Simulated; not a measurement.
Relaxation of a periodic cell of 37 atoms, LiSi₁₂O₂₄ (host SiO2, host structure I-43m, interstitial Li), cell charge +1, to a largest force component of 0.03 eV/Å in at most 60 steps.

Level of theory: DFT PBE, scalar-relativistic, plane waves, PAW. Settings: PAW set soft_1, cutoff 420 eV, k mesh 1x1x1, gaussian smearing 0.02 eV, no spin polarisation.

```xyz
37
Lattice="8.9170 0.0000 0.0000 0.0000 8.9170 0.0000 0.0000 0.0000 8.9170" Properties=species:S:1:pos:R:3
Si 2.229 0.000 4.458
Si 0.000 2.229 4.458
Si 4.458 0.000 2.229
Si 4.458 2.229 0.000
Si 2.229 4.458 0.000
Si 0.000 4.458 2.229
O 7.605 1.312 4.597
O 4.320 1.312 1.312
O 7.605 4.597 1.312
O 1.312 7.605 4.597
O 4.597 7.605 1.312
O 1.312 4.320 1.312
O 1.312 1.312 4.320
O 4.597 1.312 7.605
O 1.312 4.597 7.605
O 3.146 3.146 8.779
O 8.779 3.146 3.146
O 3.146 8.779 3.146
Si 6.688 4.458 0.000
Si 4.458 6.688 0.000
Si 0.000 4.458 6.688
Si 0.000 6.688 4.458
Si 6.688 0.000 4.458
Si 4.458 0.000 6.688
O 3.146 5.771 0.138
O 8.779 5.771 5.771
O 3.146 0.138 5.771
O 5.771 3.146 0.138
O 0.138 3.146 5.771
O 5.771 8.779 5.771
O 5.771 5.771 8.779
O 0.138 5.771 3.146
O 5.771 0.138 3.146
O 7.605 7.605 4.320
O 4.320 7.605 7.605
O 7.605 4.320 7.605
Li 4.775 4.730 2.732
```

Where does it end, and by what steps?

It converged. Limits of this set-up: coarse k mesh, charged cell in a uniform background, uncorrected. After 17 steps the energy has fallen by 2.005 eV; Li37 moved furthest, 2.68 Å. Joined: O9–Li37, O11–Li37, O34–Li37.

```csv
step,energy less start (eV),largest force component (eV/Å),accepted
0,0.0000,1.102,yes
1,-0.1440,0.989,yes
2,-0.3281,0.703,yes
3,-0.5057,0.439,yes
4,-0.6548,0.382,yes
5,-0.7901,0.325,yes
6,-0.9382,0.384,yes
7,-1.0919,0.446,yes
8,-1.2441,0.469,yes
9,-1.3914,0.431,yes
10,-1.5326,0.429,yes
11,-1.6665,0.324,yes
12,-1.7808,0.270,yes
13,-1.8803,0.255,yes
14,-1.9542,0.185,yes
15,-1.9966,0.064,yes
16,-2.0044,0.052,yes
17,-2.0054,0.007,yes
```

```xyz
37
Lattice="8.9170 0.0000 0.0000 0.0000 8.9170 0.0000 0.0000 0.0000 8.9170" Properties=species:S:1:pos:R:3
Si 2.174 -0.026 4.444
Si -0.025 2.173 4.444
Si 4.399 -0.091 2.246
Si 4.435 2.173 -0.013
Si 2.174 4.434 -0.013
Si -0.089 4.398 2.246
O 7.681 1.113 4.701
O 4.178 1.112 1.197
O 7.421 4.845 1.457
O 1.114 7.680 4.700
O 4.847 7.420 1.457
O 1.114 4.177 1.197
O 1.370 1.369 4.213
O 4.665 1.369 7.509
O 1.370 4.664 7.509
O 3.144 3.143 8.774
O 8.554 3.053 3.107
O 3.055 8.553 3.107
Si 6.633 4.398 0.051
Si 4.399 6.632 0.051
Si -0.025 4.434 6.705
Si -0.089 6.632 4.480
Si 6.633 -0.091 4.480
Si 4.435 -0.026 6.705
O 3.054 5.772 0.325
O 8.554 5.771 5.824
O 3.143 0.104 5.736
O 5.773 3.052 0.325
O 0.105 3.142 5.736
O 5.772 8.553 5.824
O 5.674 5.673 8.647
O 0.232 5.674 3.204
O 5.675 0.231 3.204
O 7.422 7.420 4.032
O 4.179 7.680 7.765
O 7.681 4.178 7.765
Li 6.618 6.617 2.261
```

Whether the end is a true minimum wasn't checked by a vibrational analysis.

The run took 55 s on 2 threads of Arm Neoverse V1, on a shared host, peak memory 0.62 GiB.
